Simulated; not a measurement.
# VOF3: gradients and densities at the nuclei

Wanted: quadrupolar parameters for every site of VOF3, with a sense of how robust they are. The cell is a computed entry of the Materials Project. Planned: a single point, then r2SCAN, then a check of dispersion with accuracy.

Computed with an electronic-structure code (DFT, PBE, plane-wave PAW, default files, scalar-relativistic, as far as a step names no other, unless a step's input says otherwise).

## Step 1: The starting structure

Symmetry: P2_1/c, No. 14, monoclinic system. Conventional cell: a = 4.976 Å, b = 12.454 Å, c = 4.909 Å, α = 90.00°, β = 94.45°, γ = 90.00°. Around V (site symmetry 1) lie 1 O at 1.59 Å and 4 F at 1.76 to 2.09 Å. Around O (site symmetry 1) lie 1 V at 1.59 Å. F (site symmetry 1) has 2 V at 1.91 to 2.09 Å as nearest neighbours. F (site symmetry 1) has 1 V at 1.83 Å as nearest neighbours. F (site symmetry 1) is surrounded by 1 V at 1.76 Å.

Coordinates:

```cif
data_structure
_symmetry_space_group_name_H-M 'P 1'
_symmetry_Int_Tables_number 1
_cell_length_a 4.9756
_cell_length_b 12.4539
_cell_length_c 4.9089
_cell_angle_alpha 90.000
_cell_angle_beta 94.455
_cell_angle_gamma 90.000
_cell_volume 303.26
loop_
_atom_site_label
_atom_site_type_symbol
_atom_site_fract_x
_atom_site_fract_y
_atom_site_fract_z
_atom_site_occupancy
V1 V 0.96214 0.84058 0.21167 1
V2 V 0.96214 0.65942 0.71167 1
V3 V 0.03786 0.34058 0.28833 1
V4 V 0.03786 0.15942 0.78833 1
O1 O 0.81944 0.42214 0.38808 1
O2 O 0.81944 0.07786 0.88808 1
O3 O 0.18056 0.92214 0.11192 1
O4 O 0.18056 0.57786 0.61192 1
F1 F 0.85709 0.20664 0.45253 1
F2 F 0.85709 0.29336 0.95253 1
F3 F 0.74073 0.69193 0.40696 1
F4 F 0.73103 0.92456 0.36062 1
F5 F 0.74073 0.80807 0.90696 1
F6 F 0.73103 0.57544 0.86062 1
F7 F 0.26897 0.42456 0.13939 1
F8 F 0.25927 0.19193 0.09304 1
F9 F 0.26897 0.07544 0.63938 1
F10 F 0.25927 0.30807 0.59304 1
F11 F 0.14291 0.70664 0.04747 1
F12 F 0.14291 0.79336 0.54747 1
```

## Step 2: Single point at the given positions

input.yaml reads:

```yaml
crystal:
  lattice:
    - [4.9756317482, 0.0, 0.0]
    - [0.0, 12.453854, 0.0]
    - [-0.3812729397, 0.0, 4.8940578791]
  atoms:
    - { symbol: V, position: [0.962144, 0.840576, 0.211673] }
    - { symbol: V, position: [0.962144, 0.659424, 0.711673] }
    - { symbol: V, position: [0.037856, 0.340576, 0.288327] }
    - { symbol: V, position: [0.037856, 0.159424, 0.788327] }
    - { symbol: O, position: [0.819444, 0.422136, 0.388083] }
    - { symbol: O, position: [0.819444, 0.077864, 0.888083] }
    - { symbol: O, position: [0.180556, 0.922136, 0.111917] }
    - { symbol: O, position: [0.180556, 0.577864, 0.611917] }
    - { symbol: F, position: [0.857091, 0.20664, 0.452532] }
    - { symbol: F, position: [0.857091, 0.29336, 0.952532] }
    - { symbol: F, position: [0.740728, 0.691929, 0.406957] }
    - { symbol: F, position: [0.731034, 0.924564, 0.360615] }
    - { symbol: F, position: [0.740728, 0.808071, 0.906957] }
    - { symbol: F, position: [0.731034, 0.575436, 0.860615] }
    - { symbol: F, position: [0.268966, 0.424564, 0.139385] }
    - { symbol: F, position: [0.259272, 0.191929, 0.093043] }
    - { symbol: F, position: [0.268966, 0.075436, 0.639385] }
    - { symbol: F, position: [0.259272, 0.308071, 0.593043] }
    - { symbol: F, position: [0.142909, 0.70664, 0.047468] }
    - { symbol: F, position: [0.142909, 0.79336, 0.547468] }
kpoints:
  mp_grid: { grid: [5, 2, 5] }
scf:
  occupations: { method: fermi_dirac, width: 0.02 }
hamiltonian:
  xc: pbe
  pseudopotentials: { kind: paw }
output:
  forces: true
  stress: true
  populations: true
  efg:
    quadrupole_moments_barn: { V: -0.052, O: -0.02558 }
    contact_densities: true
```

Command:

```console
dft run input.yaml --threads 1 --pin off --max-ram 2560MiB --backend cpu --events-out ev --progress --plain --runs-dir out
```

The log of the run:

```text
Warning: RAYON_NUM_THREADS=1 ignored (pool sized by the plan → 1); use --threads N
Engine: dft, aarch64-unknown-linux-gnu
Pseudopotentials: kind: paw
Pseudopotential: V, paw, valence charge 13, recommended cutoff 420 eV (normal), V.paw
Pseudopotential: O, paw, valence charge 6, recommended cutoff 420 eV (normal), O.paw
Pseudopotential: F, paw, valence charge 7, recommended cutoff 420 eV (normal), F.paw
Functional definition: PBE
  parameter kappa = 0.804
  parameter beta = 0.06672455060314922
  exchange = pbe_x(kappa = kappa, mu = beta*pi^2/3)
  correlation = pbe_c(beta = beta)
Crystal: 20 atoms, lattice volume = 303.264 Å³
Basis set: ecut = 420 eV, 5931 PW (Γ), exchange–correlation on 72×180×72 points (8 copies of the dense FFT grid, shifted against one another)
Bands: 100, of which v1, the nominal top of the filled ones, is band 80 counted from 1 (79 counted from 0)
Symmetry: 4 space group operations
Space group: P21/c (ITA 14), of the structure as read, at distance tolerance 6.7e-5 Å
k-points: 26 of 50
Non-local potential: V, projectors of the file, l = 0: 3, l = 1: 2, l = 2: 3, l = 3: 1
Non-local potential: O, projectors of the file, l = 0: 2, l = 1: 2, l = 2: 1
Non-local potential: F, projectors of the file, l = 0: 2, l = 1: 2, l = 2: 1
PAW form: soft (Blöchl's): semilocal exchange-correlation on the pseudo side does not see the compensation charge
PAW one-centre angular grid: V, 590 points (default); XC on 64 Gauss nodes
PAW one-centre angular grid: O, 110 points (default); XC on 64 Gauss nodes
PAW one-centre angular grid: F, 110 points (default); XC on 64 Gauss nodes
Initial density: superposition of atomic densities (neutral atoms: chi_scale 0, normalization atom), corrected by the library's trained network
Initial wavefunctions: pseudopotential atomic-orbital guess
Functional: x = pbe(κ = 0.804, μ = 0.2195149727645171), c = pbe(β = 0.06672455060314922)
SCF iter   1: F=—  HF=-23629.445877 eV  |F-HF|=—  |Δ(HF+E_count)|=         —  Δρ=6.37e-3  dr2=1.24e-1  ethr=1.77e-3  ⟨swp⟩=5.0  Hψ=8388  notcnv=0  defer=195
preconditioner: auto → Resta (q_TF=auto, 2.452 Å⁻¹)  ε∞=5.9  [insulator: Δε(μ)=2.995 eV  Ē_g=10.914 eV  σ=0.020 eV  W_gap=1.00  n_scr=72 (ndim 8)  ℏωp=24.1 eV  f_vac=0.283  D(μ)=0.00/eV (n_scr^D=0)  ε∞_Penn≈5.9]
SCF iter   2: F=—  HF=-23629.468995 eV  |F-HF|=—  |Δ(HF+E_count)|=   2.31e-2  Δρ=8.90e-3  dr2=2.65e-1  ethr=7.74e-5  ⟨swp⟩=2.7  Hψ=4592  notcnv=0  defer=416
SCF iter   3: F=—  HF=-23629.443534 eV  |F-HF|=—  |Δ(HF+E_count)|=   2.55e-2  Δρ=1.78e-3  dr2=6.92e-3  ethr=7.74e-5  ⟨swp⟩=2.0  Hψ=3525  notcnv=0  defer=416
SCF iter   4: F=—  HF=-23629.445801 eV  |F-HF|=—  |Δ(HF+E_count)|=   2.27e-3  Δρ=5.63e-4  dr2=8.85e-4  ethr=4.32e-6  ⟨swp⟩=2.0  Hψ=3420  notcnv=0  defer=416
SCF iter   5: F=—  HF=-23629.445853 eV  |F-HF|=—  |Δ(HF+E_count)|=   5.22e-5  Δρ=1.92e-4  dr2=1.31e-4  ethr=5.53e-7  ⟨swp⟩=2.0  Hψ=3743  notcnv=0  defer=416
SCF iter   6: F=—  HF=-23629.445913 eV  |F-HF|=—  |Δ(HF+E_count)|=   5.93e-5  Δρ=1.07e-4  dr2=3.84e-5  ethr=8.22e-8  ⟨swp⟩=2.0  Hψ=3407  notcnv=0  defer=416
SCF iter   7: F=—  HF=-23629.446099 eV  |F-HF|=—  |Δ(HF+E_count)|=   1.86e-4  Δρ=6.55e-5  dr2=1.16e-5  ethr=2.40e-8  ⟨swp⟩=2.0  Hψ=3640  notcnv=0  defer=416
SCF iter   8: F=—  HF=-23629.446098 eV  |F-HF|=—  |Δ(HF+E_count)|=   9.26e-7  Δρ=1.81e-5  dr2=1.13e-6  ethr=7.26e-9  ⟨swp⟩=2.0  Hψ=3407  notcnv=0  defer=416
SCF iter   9: F=—  HF=-23629.446099 eV  |F-HF|=—  |Δ(HF+E_count)|=   4.70e-7  Δρ=9.66e-6  dr2=2.30e-7  ethr=7.06e-10  ⟨swp⟩=2.0  Hψ=3432  notcnv=0  defer=416
SCF iter  10: F=-23629.446099 eV  HF=-23629.446099 eV  |F-HF|=5.56e-9  |Δ(HF+E_count)|=   1.07e-9  Δρ=3.12e-6  dr2=3.64e-8  ethr=6.25e-11  ⟨swp⟩=9.0  Hψ=10276  notcnv=0
SCF 1 converged in 10 iterations: F = -23629.446099 eV  dr2 = 3.64e-8
SCF converged after 10 iterations
Free energy (F): -23629.446099 eV
Harris-Foulkes:  -23629.446099 eV  (|F-HF|=5.56e-9)
Internal energy: -23629.446099 eV  (E = F + TS)
E sigma→0 (E₀):  -23629.446099 eV
Fermi energy:    1.066726 eV
--- Per-component energies (eV) ---
  E_band       = -2277.959185
  E_kinetic    = 4484.373434
  E_local      = -18964.476888  (includes V_loc(G=0)·N_el)
  E_nonlocal   = 862.900792
  E_hartree    = 7639.380623
  E_xc         = -1760.925500
  E_vxc        = -2246.336491  (∫ρ·V_xc dr)
  E_paw        = -7466.700485  (= ΣΔE_a)
  E_vpaw       = -1693.226220  (= ΣTr[D̂ρ^β])
  E_aug_tail   = 0.034597  (compensation charges beyond the density's cutoff)
  E_ewald      = -8424.032672
  E_smearing   = -0.000000  (= −TS)
  E_closure    = 0.000000  (closes the sum)
  Σ components = -23629.446099   (vs F -23629.446099, Δ=0.00e0)
--- Forces (eV/Å), atoms counted from 1 ---
  atom   1  V      0.43165956     1.13582833    -0.26420426
  atom   2  V      0.43165956    -1.13582833    -0.26420426
  atom   3  V     -0.43165956     1.13582833     0.26420426
  atom   4  V     -0.43165956    -1.13582833     0.26420426
  atom   5  O      1.10302711    -1.02062830    -0.44482931
  atom   6  O      1.10302711     1.02062830    -0.44482931
  atom   7  O     -1.10302711    -1.02062830     0.44482931
  atom   8  O     -1.10302711     1.02062830     0.44482931
  atom   9  F      0.16077905     0.00269487     0.26926431
  atom  10  F      0.16077905    -0.00269487     0.26926431
  atom  11  F      0.31812174    -0.07817885     0.41984671
  atom  12  F      0.57386750    -0.52919481    -0.24406737
  atom  13  F      0.31812174     0.07817885     0.41984671
  atom  14  F      0.57386750     0.52919481    -0.24406737
  atom  15  F     -0.57386750    -0.52919481     0.24406737
  atom  16  F     -0.31812174    -0.07817885    -0.41984671
  atom  17  F     -0.57386750     0.52919481     0.24406737
  atom  18  F     -0.31812174     0.07817885    -0.41984671
  atom  19  F     -0.16077905     0.00269487    -0.26926431
  atom  20  F     -0.16077905    -0.00269487    -0.26926431
  max |Σ_I F_I| component: 5.55e-16 eV/Å
--- Stress (GPa, compression-positive) ---
       -4.148560       0.000000       0.563127
        0.000000      -2.813619       0.000000
        0.563127       0.000000      -3.058874
  P = ⅓ Tr σ = -3.3404 GPa (-33.404 kbar)
--- PAW observables at the nuclei: V_zz in 10²¹ V/m², potentials from the cell's mean, atoms counted from 1 ---
  atom   1  V  V_zz =    -5.486008   η = 0.5075   by run symmetry: allowed   C_q = +6.8979 MHz
            electrostatic potential = -2680.611348 V   contact ρ = 66015.240703 e/Å³
  atom   2  V  V_zz =    -5.486008   η = 0.5075   by run symmetry: allowed   C_q = +6.8979 MHz
            electrostatic potential = -2680.611348 V   contact ρ = 66015.240703 e/Å³
  atom   3  V  V_zz =    -5.486008   η = 0.5075   by run symmetry: allowed   C_q = +6.8979 MHz
            electrostatic potential = -2680.611348 V   contact ρ = 66015.240703 e/Å³
  atom   4  V  V_zz =    -5.486008   η = 0.5075   by run symmetry: allowed   C_q = +6.8979 MHz
            electrostatic potential = -2680.611348 V   contact ρ = 66015.240703 e/Å³
  atom   5  O  V_zz =    -2.287590   η = 0.4040   by run symmetry: allowed   C_q = +1.4149 MHz
            electrostatic potential = -616.050687 V   contact ρ = 2163.656095 e/Å³
  atom   6  O  V_zz =    -2.287590   η = 0.4040   by run symmetry: allowed   C_q = +1.4149 MHz
            electrostatic potential = -616.050687 V   contact ρ = 2163.656095 e/Å³
  atom   7  O  V_zz =    -2.287590   η = 0.4040   by run symmetry: allowed   C_q = +1.4149 MHz
            electrostatic potential = -616.050687 V   contact ρ = 2163.656095 e/Å³
  atom   8  O  V_zz =    -2.287590   η = 0.4040   by run symmetry: allowed   C_q = +1.4149 MHz
            electrostatic potential = -616.050687 V   contact ρ = 2163.656095 e/Å³
  atom   9  F  V_zz =    +8.854557   η = 0.4979   by run symmetry: allowed
            electrostatic potential = -732.398615 V   contact ρ = 3128.264603 e/Å³
  atom  10  F  V_zz =    +8.854557   η = 0.4979   by run symmetry: allowed
            electrostatic potential = -732.398615 V   contact ρ = 3128.264603 e/Å³
  atom  11  F  V_zz =    +8.444117   η = 0.7079   by run symmetry: allowed
            electrostatic potential = -732.817386 V   contact ρ = 3128.858678 e/Å³
  atom  12  F  V_zz =    -7.390458   η = 0.9000   by run symmetry: allowed
            electrostatic potential = -732.769736 V   contact ρ = 3130.034700 e/Å³
  atom  13  F  V_zz =    +8.444117   η = 0.7079   by run symmetry: allowed
            electrostatic potential = -732.817386 V   contact ρ = 3128.858678 e/Å³
  atom  14  F  V_zz =    -7.390458   η = 0.9000   by run symmetry: allowed
            electrostatic potential = -732.769736 V   contact ρ = 3130.034700 e/Å³
  atom  15  F  V_zz =    -7.390458   η = 0.9000   by run symmetry: allowed
            electrostatic potential = -732.769736 V   contact ρ = 3130.034700 e/Å³
  atom  16  F  V_zz =    +8.444117   η = 0.7079   by run symmetry: allowed
            electrostatic potential = -732.817386 V   contact ρ = 3128.858678 e/Å³
  atom  17  F  V_zz =    -7.390458   η = 0.9000   by run symmetry: allowed
            electrostatic potential = -732.769736 V   contact ρ = 3130.034700 e/Å³
  atom  18  F  V_zz =    +8.444117   η = 0.7079   by run symmetry: allowed
            electrostatic potential = -732.817386 V   contact ρ = 3128.858678 e/Å³
  atom  19  F  V_zz =    +8.854557   η = 0.4979   by run symmetry: allowed
            electrostatic potential = -732.398615 V   contact ρ = 3128.264603 e/Å³
  atom  20  F  V_zz =    +8.854557   η = 0.4979   by run symmetry: allowed
            electrostatic potential = -732.398615 V   contact ρ = 3128.264603 e/Å³
--- Band table (eV; the first three rows and the last of 26) ---
  k-point 0: bands = ["-64.0397", "-64.0397", "-64.0352", "-64.0352", "-37.9767", "-37.9766", "-37.9726", "-37.9725", "-37.9258", "-37.9258", "-37.9163", "-37.9163", "-37.8976", "-37.8968", "-37.8809", "-37.8801", "-21.6827", "-21.6776", "-21.2357", "-21.2344", "-20.8181", "-20.8082", "-20.7766", "-20.7743", "-20.7281", "-20.7114", "-20.7051", "-20.6876", "-15.4231", "-15.4118", "-15.2533", "-15.2447", "-4.4920", "-4.4823", "-4.4219", "-4.3533", "-4.0572", "-4.0078", "-3.9146", "-3.9023", "-3.6552", "-3.6437", "-3.3954", "-3.2554", "-3.2493", "-3.2424", "-3.1398", "-2.9471", "-2.9459", "-2.8034", "-2.7310", "-2.6990", "-2.4615", "-2.4384", "-2.3582", "-2.3431", "-2.2679", "-2.1903", "-2.1557", "-2.0023", "-1.8251", "-1.8047", "-1.7774", "-1.7414", "-1.7325", "-1.6622", "-1.6450", "-1.5105", "-1.3182", "-1.2767", "-1.2660", "-1.2404", "-0.9838", "-0.9561", "-0.9528", "-0.7535", "-0.7163", "-0.6665", "-0.5157", "-0.4603", "2.6195", "2.6520", "2.8394", "2.8541", "3.5754", "3.6483", "3.7462", "3.8005", "3.9639", "4.0203", "4.0880", "4.0988", "4.6105", "4.6349", "5.1489", "5.1825", "5.9118", "5.9177", "6.1331", "6.2057"]
  k-point 1: bands = ["-64.0392", "-64.0392", "-64.0357", "-64.0356", "-37.9767", "-37.9766", "-37.9732", "-37.9732", "-37.9260", "-37.9259", "-37.9198", "-37.9196", "-37.8935", "-37.8927", "-37.8812", "-37.8804", "-21.6337", "-21.6292", "-21.2676", "-21.2658", "-20.8130", "-20.8085", "-20.7913", "-20.7879", "-20.7391", "-20.7127", "-20.7088", "-20.6867", "-15.4229", "-15.4136", "-15.2523", "-15.2452", "-4.4046", "-4.3976", "-4.3927", "-4.3572", "-3.9860", "-3.9603", "-3.9326", "-3.9103", "-3.7035", "-3.6566", "-3.4545", "-3.3461", "-3.3049", "-3.2117", "-2.9711", "-2.9610", "-2.9346", "-2.8150", "-2.7233", "-2.6798", "-2.5348", "-2.4970", "-2.3993", "-2.3764", "-2.2618", "-2.2515", "-2.1371", "-2.0986", "-1.8645", "-1.8367", "-1.8266", "-1.7847", "-1.7590", "-1.7027", "-1.6363", "-1.4809", "-1.2892", "-1.2713", "-1.2423", "-1.2309", "-0.9689", "-0.9279", "-0.8576", "-0.7275", "-0.6956", "-0.6955", "-0.5024", "-0.4677", "2.6386", "2.6709", "2.8190", "2.8431", "3.5915", "3.6610", "3.7309", "3.7863", "3.9413", "4.0145", "4.0517", "4.0693", "4.6177", "4.7041", "5.0523", "5.0936", "5.9933", "6.0085", "6.1225", "6.2056"]
  k-point 2: bands = ["-64.0381", "-64.0381", "-64.0368", "-64.0368", "-37.9763", "-37.9761", "-37.9748", "-37.9747", "-37.9258", "-37.9257", "-37.9241", "-37.9239", "-37.8871", "-37.8863", "-37.8829", "-37.8821", "-21.5087", "-21.5055", "-21.3659", "-21.3636", "-20.8157", "-20.8149", "-20.8125", "-20.8095", "-20.7359", "-20.7161", "-20.7095", "-20.6939", "-15.4213", "-15.4177", "-15.2497", "-15.2470", "-4.3829", "-4.3497", "-4.3475", "-4.3356", "-3.8821", "-3.8607", "-3.8558", "-3.8374", "-3.5262", "-3.5237", "-3.4930", "-3.3658", "-3.3282", "-3.2975", "-3.0713", "-2.9805", "-2.9758", "-2.9502", "-2.7680", "-2.7645", "-2.6354", "-2.6304", "-2.4754", "-2.4552", "-2.3484", "-2.2675", "-2.1880", "-2.1332", "-1.8668", "-1.8464", "-1.8302", "-1.8120", "-1.7886", "-1.7748", "-1.5787", "-1.5140", "-1.2351", "-1.2287", "-1.1925", "-1.1559", "-0.9498", "-0.9378", "-0.7376", "-0.7188", "-0.7001", "-0.6577", "-0.4899", "-0.4828", "2.6913", "2.7273", "2.7610", "2.7991", "3.6478", "3.6909", "3.7121", "3.7314", "3.9406", "3.9852", "3.9872", "4.0024", "4.7068", "4.8194", "4.8648", "4.9497", "6.0841", "6.1097", "6.1364", "6.1938"]
  k-point 25: bands = ["-64.0392", "-64.0392", "-64.0356", "-64.0356", "-37.9767", "-37.9767", "-37.9733", "-37.9733", "-37.9260", "-37.9260", "-37.9198", "-37.9198", "-37.8931", "-37.8931", "-37.8808", "-37.8808", "-21.6126", "-21.6126", "-21.2680", "-21.2680", "-20.8095", "-20.8095", "-20.8090", "-20.8090", "-20.7237", "-20.7237", "-20.6971", "-20.6971", "-15.4160", "-15.4160", "-15.2549", "-15.2549", "-4.4121", "-4.4121", "-4.3686", "-4.3686", "-4.0349", "-4.0349", "-3.8176", "-3.8176", "-3.7779", "-3.7779", "-3.3702", "-3.3702", "-3.2319", "-3.2319", "-3.0177", "-3.0177", "-2.8669", "-2.8669", "-2.6531", "-2.6531", "-2.5665", "-2.5665", "-2.3062", "-2.3062", "-2.2669", "-2.2669", "-2.1446", "-2.1446", "-1.9275", "-1.9275", "-1.8044", "-1.8044", "-1.6330", "-1.6330", "-1.5508", "-1.5508", "-1.2453", "-1.2453", "-1.2056", "-1.2056", "-1.0343", "-1.0343", "-0.7593", "-0.7593", "-0.6793", "-0.6793", "-0.5909", "-0.5909", "2.6386", "2.6386", "2.8550", "2.8550", "3.5936", "3.5936", "3.7744", "3.7744", "3.9989", "3.9989", "4.0699", "4.0699", "4.6787", "4.6787", "5.0849", "5.0849", "5.9249", "5.9249", "6.1321", "6.1321"]
--- Löwdin populations: 20 sites ---
  site symbol       q [e]
     0      V     11.4449
     1      V     11.4449
     2      V     11.4449
     3      V     11.4449
     4      O      6.2445
     5      O      6.2445
     6      O      6.2445
     7      O      6.2445
     8      F      7.4390
     9      F      7.4390
    10      F      7.4277
    11      F      7.3222
    12      F      7.4277
    13      F      7.3222
    14      F      7.3222
    15      F      7.4277
    16      F      7.3222
    17      F      7.4277
    18      F      7.4390
    19      F      7.4390
  spilling = 0.003040 (of n_electrons = 160.000000)
```

Run time: 78 s. Hardware: 1 thread of Arm Neoverse V2, shared host; peak memory 0.93 GiB.

The run ends with gap on the mesh 3.06 eV, largest force 1.567 eV/Å, pressure -3.3 GPa.

The printed gradients, by site:

```tsv
site	atoms	first shell	V_zz (10²¹ V/m²)	η	C_Q (MHz)
V	1, 2, 3, 4	1 O at 1.59 Å, 3 F at 1.76–1.91 Å; also 2 F at 2.09–2.39 Å	-5.49	0.51	6.90 (⁵¹V)
O	5, 6, 7, 8	1 V at 1.59 Å	-2.29	0.40	1.41 (¹⁷O)
F9	9, 10, 19, 20	2 V at 1.91–2.09 Å, angle 113°	8.85	0.50	–
F11	11, 13, 16, 18	1 V at 1.83 Å; also 1 V at 2.39 Å	8.44	0.71	–
F12	12, 14, 15, 17	1 V at 1.76 Å	-7.39	0.90	–
```

Conventions: |V_zz| ≥ |V_yy| ≥ |V_xx|, η = (V_xx − V_yy)/V_zz, C_Q = eQV_zz/h. Quadrupole moments are those of Pyykkö's year-2017 table. A dash under C_Q marks elements without a common quadrupolar isotope.

Direction of the V_zz axis (Cartesian unit vector):

| site | atom | x | y | z |
| --- | --- | --- | --- | --- |
| V | 1 | 0.86 | 0.46 | -0.22 |
| O | 5 | 0.69 | -0.64 | -0.35 |
| F9 | 9 | 0.07 | -0.53 | 0.84 |
| F11 | 11 | 0.52 | -0.28 | 0.81 |
| F12 | 12 | 0.55 | 0.82 | -0.18 |

[end of part 1 of 3]
